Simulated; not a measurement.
# Cs2NaSbF6: where the electrons are, part 2 of 3

For Cs2NaSbF6 at its listed geometry, this session asks how the density differs from that of free atoms, which states sit where, how compression changes the bonding charge, where an added electron goes and where a hole goes.

DFT LDA, scalar-relativistic, plane waves, PAW. The steps go on from the part before.

## (5) The cell at 94 % of its volume

Fractional coordinates and the k mesh are kept.

Input file input.yaml:

```yaml
crystal:
  lattice:
    - [0.0, 4.5374791003, 4.5374791003]
    - [4.5374791003, 0.0, 4.5374791003]
    - [4.5374791003, 4.5374791003, 0.0]
  atoms:
    - { symbol: Cs, position: [0.75, 0.75, 0.75] }
    - { symbol: Cs, position: [0.25, 0.25, 0.25] }
    - { symbol: Na, position: [0.5, 0.5, 0.5] }
    - { symbol: Sb, position: [0.0, 0.0, 0.0] }
    - { symbol: F, position: [0.759779, 0.240221, 0.240221] }
    - { symbol: F, position: [0.240221, 0.240221, 0.759779] }
    - { symbol: F, position: [0.240221, 0.759779, 0.759779] }
    - { symbol: F, position: [0.240221, 0.759779, 0.240221] }
    - { symbol: F, position: [0.759779, 0.240221, 0.759779] }
    - { symbol: F, position: [0.759779, 0.759779, 0.240221] }
basis:
  ecutwfc: 420
  fft_grid_basis: typed
kpoints:
  mp_grid: { grid: [6, 6, 6] }
hamiltonian:
  xc: lda
scf:
  occupations: { method: gaussian, width: 0.05 }
output:
  forces: true
  stress: true
  eigenvalues: true
  bader: true
  write_density: true
  volumetric_format: npy
  elf: true
```

Started as:

```sh
$ dft run input.yaml --threads 2 --pin off --max-ram 4096MiB --backend cpu --events-out ev --progress --plain --runs-dir out
```

What it wrote:

```text
Warning: RAYON_NUM_THREADS=2 ignored (pool sized by the plan → 2); use --threads N
Engine: dft, aarch64-unknown-linux-gnu
Pseudopotentials: kind: paw
Pseudopotential: Cs, paw, valence charge 9, recommended cutoff 420 eV (normal), Cs.paw
Pseudopotential: Na, paw, valence charge 9, recommended cutoff 420 eV (normal), Na.paw
Pseudopotential: Sb, paw, valence charge 15, recommended cutoff 420 eV (normal), Sb.paw
Pseudopotential: F, paw, valence charge 7, recommended cutoff 420 eV (normal), F.paw
Functional definition: SPW92
  exchange = slater_x
  correlation = pw_c
Crystal: 10 atoms, lattice volume = 186.842 Å³
Basis set: ecut = 420 eV, 3695 PW (Γ)
Bands: 52, of which v1, the nominal top of the filled ones, is band 42 counted from 1 (41 counted from 0)
Symmetry: 48 space group operations
Space group: Fm-3m (ITA 225), of the structure as read, at distance tolerance 5.7e-5 Å
k-points: 16 of 216
Non-local potential: Cs, projectors of the file, l = 0: 3, l = 1: 2, l = 2: 2, l = 3: 2
Non-local potential: Na, projectors of the file, l = 0: 3, l = 1: 2, l = 2: 1
Non-local potential: Sb, projectors of the file, l = 0: 2, l = 1: 2, l = 2: 2, l = 3: 2
Non-local potential: F, projectors of the file, l = 0: 2, l = 1: 2, l = 2: 1
PAW form: soft (Blöchl's): semilocal exchange-correlation on the pseudo side does not see the compensation charge
PAW frozen core: Cs, regenerated for the run's functional, and the local potential with it (the file was generated under x = pbe(κ = 0.804, μ = 0.2195149727645171), c = pbe(β = 0.06672455060314922))
PAW frozen core: Na, regenerated for the run's functional, and the local potential with it (the file was generated under x = pbe(κ = 0.804, μ = 0.2195149727645171), c = pbe(β = 0.06672455060314922))
PAW frozen core: Sb, regenerated for the run's functional, and the local potential with it (the file was generated under x = pbe(κ = 0.804, μ = 0.2195149727645171), c = pbe(β = 0.06672455060314922))
PAW frozen core: F, regenerated for the run's functional, and the local potential with it (the file was generated under x = pbe(κ = 0.804, μ = 0.2195149727645171), c = pbe(β = 0.06672455060314922))
PAW one-centre angular grid: Cs, 194 points (default); XC on 64 Gauss nodes
PAW one-centre angular grid: Na, 110 points (default); XC on 64 Gauss nodes
PAW one-centre angular grid: Sb, 590 points (default); XC on 64 Gauss nodes
PAW one-centre angular grid: F, 110 points (default); XC on 64 Gauss nodes
Initial density: superposition of atomic densities (neutral atoms: chi_scale 0, normalization atom), corrected by the library's trained network
Initial wavefunctions: pseudopotential atomic-orbital guess
Functional: x = slater, c = lda
SCF iter   1: F=—  HF=-23584.413496 eV  |F-HF|=—  |Δ(HF+E_count)|=         —  Δρ=1.60e-2  dr2=3.57e-1  ethr=1.77e-3  ⟨swp⟩=8.7  Hψ=4069  notcnv=0  defer=11
preconditioner: auto → Resta (q_TF=auto, 2.388 Å⁻¹)  ε∞=3.1  [insulator: Δε(μ)=3.912 eV  Ē_g=15.865 eV  σ=0.050 eV  W_gap=1.00  n_scr=50 (ndim 8)  ℏωp=23.1 eV  f_vac=0.051  D(μ)=0.00/eV (n_scr^D=0)  ε∞_Penn≈3.1]
SCF iter   2: F=—  HF=-23584.317878 eV  |F-HF|=—  |Δ(HF+E_count)|=   9.56e-2  Δρ=5.50e-3  dr2=2.00e-2  ethr=4.25e-4  ⟨swp⟩=2.4  Hψ=1656  notcnv=0  defer=55
SCF iter   3: F=—  HF=-23584.312054 eV  |F-HF|=—  |Δ(HF+E_count)|=   5.82e-3  Δρ=1.68e-3  dr2=3.18e-3  ethr=2.38e-5  ⟨swp⟩=2.1  Hψ=1349  notcnv=0  defer=57
SCF iter   4: F=—  HF=-23584.311251 eV  |F-HF|=—  |Δ(HF+E_count)|=   8.03e-4  Δρ=3.73e-4  dr2=1.77e-4  ethr=3.78e-6  ⟨swp⟩=1.6  Hψ=1185  notcnv=0  defer=57
SCF iter   5: F=—  HF=-23584.311233 eV  |F-HF|=—  |Δ(HF+E_count)|=   1.82e-5  Δρ=5.98e-5  dr2=7.37e-6  ethr=2.11e-7  ⟨swp⟩=2.0  Hψ=1015  notcnv=0  defer=57
SCF iter   6: F=—  HF=-23584.311340 eV  |F-HF|=—  |Δ(HF+E_count)|=   1.07e-4  Δρ=1.53e-5  dr2=2.78e-7  ethr=8.78e-9  ⟨swp⟩=2.0  Hψ=1221  notcnv=0  defer=57
SCF iter   7: F=-23584.311340 eV  HF=-23584.311340 eV  |F-HF|=1.20e-8  |Δ(HF+E_count)|=   2.06e-7  Δρ=3.21e-6  dr2=1.48e-8  ethr=1.19e-10  ⟨swp⟩=10.9  Hψ=3564  notcnv=0
SCF 1 converged in 7 iterations: F = -23584.311340 eV  dr2 = 1.48e-8
SCF converged after 7 iterations
Free energy (F): -23584.311340 eV
Harris-Foulkes:  -23584.311340 eV  (|F-HF|=1.20e-8)
Internal energy: -23584.311340 eV  (E = F + TS)
E sigma→0 (E₀):  -23584.311340 eV
Fermi energy:    6.694966 eV
--- Per-component energies (eV) ---
  E_band       = -683.162022
  E_kinetic    = 1844.818596
  E_local      = -7585.060134  (includes V_loc(G=0)·N_el)
  E_nonlocal   = 1000.308885
  E_hartree    = 3021.306169
  E_xc         = -992.277414
  E_vxc        = -1009.334240  (∫ρ·V_xc dr)
  E_paw        = -15597.486858  (= ΣΔE_a)
  E_vpaw       = -976.522920  (= ΣTr[D̂ρ^β])
  E_aug_tail   = 0.012162  (compensation charges beyond the density's cutoff)
  E_ewald      = -5277.853082
  E_core_change = 1.920336  (= ΣΔE_core)
  E_smearing   = -0.000000  (= −TS)
  E_closure    = 0.000000  (closes the sum)
  Σ components = -23584.311340   (vs F -23584.311340, Δ=0.00e0)
--- Forces (eV/Å), atoms counted from 1 ---
  atom   1  Cs     0.00000000    -0.00000000    -0.00000000
  atom   2  Cs     0.00000000     0.00000000    -0.00000000
  atom   3  Na     0.00000000     0.00000000    -0.00000000
  atom   4  Sb     0.00000000     0.00000000    -0.00000000
  atom   5  F      0.23450585    -0.00000000    -0.00000000
  atom   6  F     -0.00000000     0.00000000     0.23450585
  atom   7  F     -0.23450585     0.00000000    -0.00000000
  atom   8  F      0.00000000     0.23450585     0.00000000
  atom   9  F     -0.00000000    -0.23450585    -0.00000000
  atom  10  F      0.00000000     0.00000000    -0.23450585
  max |Σ_I F_I| component: 1.11e-16 eV/Å
--- Stress (GPa, compression-positive) ---
       -2.101138      -0.000000       0.000000
       -0.000000      -2.101138      -0.000000
        0.000000       0.000000      -2.101138
  P = ⅓ Tr σ = -2.1011 GPa (-21.011 kbar)
--- Band table (eV; the first three rows and the last of 16) ---
  k-point 0: bands = ["-44.3483", "-23.7824", "-23.7824", "-23.6984", "-23.6984", "-23.6984", "-17.4302", "-17.2322", "-17.2322", "-17.2322", "-16.7539", "-16.7539", "-16.6453", "-16.6453", "-16.6453", "-15.1642", "-15.1383", "-4.2749", "-2.5744", "-2.5744", "-2.5744", "-2.2328", "-2.2328", "-2.2328", "-0.2988", "-0.2988", "-0.2988", "1.0531", "1.0531", "1.3900", "1.3900", "1.3900", "1.4247", "1.4247", "1.4247", "1.7052", "1.7052", "1.7052", "1.7933", "1.7933", "1.7933", "3.9365", "8.7578", "8.7578", "8.7578", "9.8947", "10.1636", "10.1636", "12.6458", "12.6458", "12.6458", "12.9388"]
  k-point 1: bands = ["-44.3483", "-23.7824", "-23.7824", "-23.6984", "-23.6984", "-23.6984", "-17.4396", "-17.2131", "-17.2131", "-17.1994", "-16.8225", "-16.8225", "-16.6646", "-16.5962", "-16.5962", "-15.1694", "-15.1457", "-4.2490", "-2.5269", "-2.5269", "-2.4734", "-2.2229", "-2.2229", "-2.1498", "-0.4164", "-0.2962", "-0.2962", "1.0211", "1.0211", "1.2832", "1.3253", "1.3253", "1.4124", "1.4180", "1.4180", "1.5157", "1.6815", "1.6815", "1.7632", "1.7632", "1.7694", "4.1079", "8.7345", "8.9212", "8.9212", "10.2671", "10.3781", "10.3781", "12.3232", "12.5116", "12.5116", "13.1018"]
  k-point 2: bands = ["-44.3483", "-23.7825", "-23.7825", "-23.6984", "-23.6984", "-23.6984", "-17.4530", "-17.1607", "-17.1607", "-17.1323", "-16.9282", "-16.9282", "-16.7105", "-16.5438", "-16.5438", "-15.1776", "-15.1625", "-4.1956", "-2.4091", "-2.4091", "-2.2221", "-2.2221", "-2.2170", "-1.9814", "-0.6761", "-0.2932", "-0.2932", "0.9449", "0.9449", "0.9607", "1.1933", "1.2339", "1.2339", "1.3534", "1.3534", "1.4704", "1.6391", "1.6391", "1.7076", "1.7255", "1.7255", "4.4139", "8.7608", "9.2745", "9.2745", "10.9495", "10.9495", "11.0760", "12.0276", "12.2735", "12.2735", "12.9999"]
  k-point 15: bands = ["-44.3483", "-23.7826", "-23.7824", "-23.6984", "-23.6984", "-23.6984", "-17.3571", "-17.2502", "-17.2409", "-17.1120", "-16.9195", "-16.7970", "-16.6535", "-16.6488", "-16.5755", "-15.1885", "-15.1807", "-4.1570", "-2.3253", "-2.2754", "-2.1798", "-2.0678", "-1.9157", "-1.8294", "-0.5539", "-0.4786", "-0.4339", "0.6625", "0.6754", "0.8613", "0.9758", "1.1417", "1.2317", "1.3204", "1.3237", "1.4203", "1.5003", "1.5059", "1.5312", "1.6333", "1.7458", "4.6552", "9.3420", "9.5673", "9.6051", "11.0258", "11.2411", "11.4712", "11.8675", "12.2941", "12.6208", "12.8733"]
--- Bader charges: 10 sites ---
  site symbol  charge [e]  shift [e]
     0     Cs      0.8961     0.0000
     1     Cs      0.8961     0.0000
     2     Na      0.8892     0.0005
     3     Sb      2.1421     0.0005
     4      F     -0.8039     0.0000
     5      F     -0.8039     0.0000
     6      F     -0.8039     0.0000
     7      F     -0.8039     0.0000
     8      F     -0.8039     0.0000
     9      F     -0.8039     0.0000
  estimated error of the sums over rays = 3.6e-4 e
```

Run time: 31 s. Hardware: 2 threads of Arm Neoverse V1, shared host; peak memory 0.52 GiB.

Deformation density at this volume.

Deformation density in a lattice plane of the grid's cell (edges 6.42 and 6.42 Å, at 0.240 of the third edge), which holds Cs and F.

Ten even steps from ' ' (-68.72 × 10⁻³ e/Å³) to '@' (150.72 × 10⁻³ e/Å³):
```
  ..----==------::::::::::----------::..        
  ::==++**++++==--::::::::--==++****++--..      
  ::++########**==--::::::--==**##%%##**==::    
  ::==##++++@@%%**==--::::--==++##@@++==##++::..
....--**##++++++##++--::::::--++**++**++****==::
::::::==**%%@@##**++==--::::::--++****@@@@##++--
::::::--==++####**++==--::::::::--==****##**++--
::::::::----==++++==----::::::::::--====++++==--
::::::::::::----------::::::::::::::::----------
::::::::::::::::::::::::::::::::::::::::::::::::
::::::::::::::::::::::::::::--------::::::::::::
::::::::::::::::::::::::::----==++====----::::::
::::::::------::::::::::::--==++******++==--::::
::::::::--::::::--::::::::--==**##****##**==--::
::::::::--::::::--::::::::--==++##@@++@@%%**==--
::::::::::--::::----::::::::--==**%%++--####++--
::::::::::::------::::::::::::--==++##**####++--
::::::::::::::::::::::::::::::::::--==++**++==--
..::::::::::::::::::::::::::::::::::::::----::::
....::::::::::::::::::::::::::::::::....        
```
Columns run along the first of these edges and rows up along the second, over one cell in 24 and 20 even steps from the bottom left corner. Atoms in the plane (fractional): Cs at (0.25, 0.25), F at (0.76, 0.24), F at (0.24, 0.76), F at (0.76, 0.76).

F–Sb (2.18 Å): Δρ is about zero at the midpoint, with little build-up between the atoms.
F–Na (2.36 Å): Δρ is +0.006 e/Å³ at the midpoint, so little bond charge builds up halfway.
Cs–F (3.21 Å): Δρ is −0.006 e/Å³ at the midpoint, so little bond charge builds up halfway.
The rearranged charge, half the integral of |Δρ|, is about 0.19 e an atom.
Bader charges: Cs +0.90, Na +0.89, Sb +2.14 and F −0.80 e.

## (6) Adding 0.5 electron a cell

A uniform background keeps the cell neutral, and the atoms stay fixed.

Input file input.yaml:

```yaml
crystal:
  lattice:
    - [0.0, 4.632037, 4.632037]
    - [4.632037, 0.0, 4.632037]
    - [4.632037, 4.632037, 0.0]
  atoms:
    - { symbol: Cs, position: [0.75, 0.75, 0.75] }
    - { symbol: Cs, position: [0.25, 0.25, 0.25] }
    - { symbol: Na, position: [0.5, 0.5, 0.5] }
    - { symbol: Sb, position: [0.0, 0.0, 0.0] }
    - { symbol: F, position: [0.759779, 0.240221, 0.240221] }
    - { symbol: F, position: [0.240221, 0.240221, 0.759779] }
    - { symbol: F, position: [0.240221, 0.759779, 0.759779] }
    - { symbol: F, position: [0.240221, 0.759779, 0.240221] }
    - { symbol: F, position: [0.759779, 0.240221, 0.759779] }
    - { symbol: F, position: [0.759779, 0.759779, 0.240221] }
total_charge: -0.5
basis:
  ecutwfc: 420
  fft_grid_basis: typed
kpoints:
  mp_grid: { grid: [6, 6, 6] }
hamiltonian:
  xc: lda
scf:
  occupations: { method: gaussian, width: 0.05 }
output:
  forces: true
  stress: true
  eigenvalues: true
  bader: true
  write_density: true
  volumetric_format: npy
```

Started as:

```sh
$ dft run input.yaml --threads 2 --pin off --max-ram 4096MiB --backend cpu --events-out ev --progress --plain --runs-dir out
```

What it wrote, shortened:

```text
Warning: RAYON_NUM_THREADS=2 ignored (pool sized by the plan → 2); use --threads N
[...]
[... 5 set-up lines as earlier in the session ...]
[...]
--- Band table (eV; the first three rows and the last of 16) ---
[...]
--- Bader charges: 10 sites ---
  site symbol  charge [e]  shift [e]
     0     Cs      0.8526     0.0000
     1     Cs      0.8526     0.0000
     2     Na      0.8722     0.0004
     3     Sb      1.9301     0.0003
     4      F     -0.8346     0.0001
     5      F     -0.8346     0.0001
     6      F     -0.8346     0.0001
     7      F     -0.8346     0.0001
     8      F     -0.8346     0.0001
     9      F     -0.8346     0.0001
  estimated error of the sums over rays = 4.4e-4 e
```

It took 31 s on 2 threads of Arm Neoverse V1, shared host; peak memory 0.54 GiB.

Change of density for each electron added.

Density after less before, for each carrier, in a lattice plane of the grid's cell (edges 6.55 and 6.55 Å, at 0.240 of the third edge), which holds Cs and F.

Ten even steps from '0' (-8.06 × 10⁻³ per Å³) to '9' (70.23 × 10⁻³ per Å³):
```
221111111111111111123343
311011111111111110012344
310022111111111111200233
220067011111111110770012
221027201211111111074011
121111001211111122101101
111111111211111112211111
111111111111111111111111
111111111111111111111111
111111111111111111111111
111111111111111111111111
111111111111111122111111
111111111111111112111111
111111111111111111111111
111111111111111110201111
111111111111111111693111
111111111111111111132011
111111111111111111100011
211111111111111112211112
221111111111111112223332
```
Columns run along the first of these edges and rows up along the second, over one cell in 24 and 20 even steps from the bottom left corner. Atoms in the plane (fractional): Cs at (0.25, 0.25), F at (0.76, 0.24), F at (0.24, 0.76), F at (0.76, 0.76).

**Where does the doped charge go?**

- In space (atomic cells sized by Bader volumes, not orbital character) the change of density that the added electron brings, screening included, divides as F about 55 %, Cs about 25 %, Sb about 20 % and Na little; this need not match the band edge's orbital character.
- There is almost no counter-flow of charge.

[end of part 2 of 3]
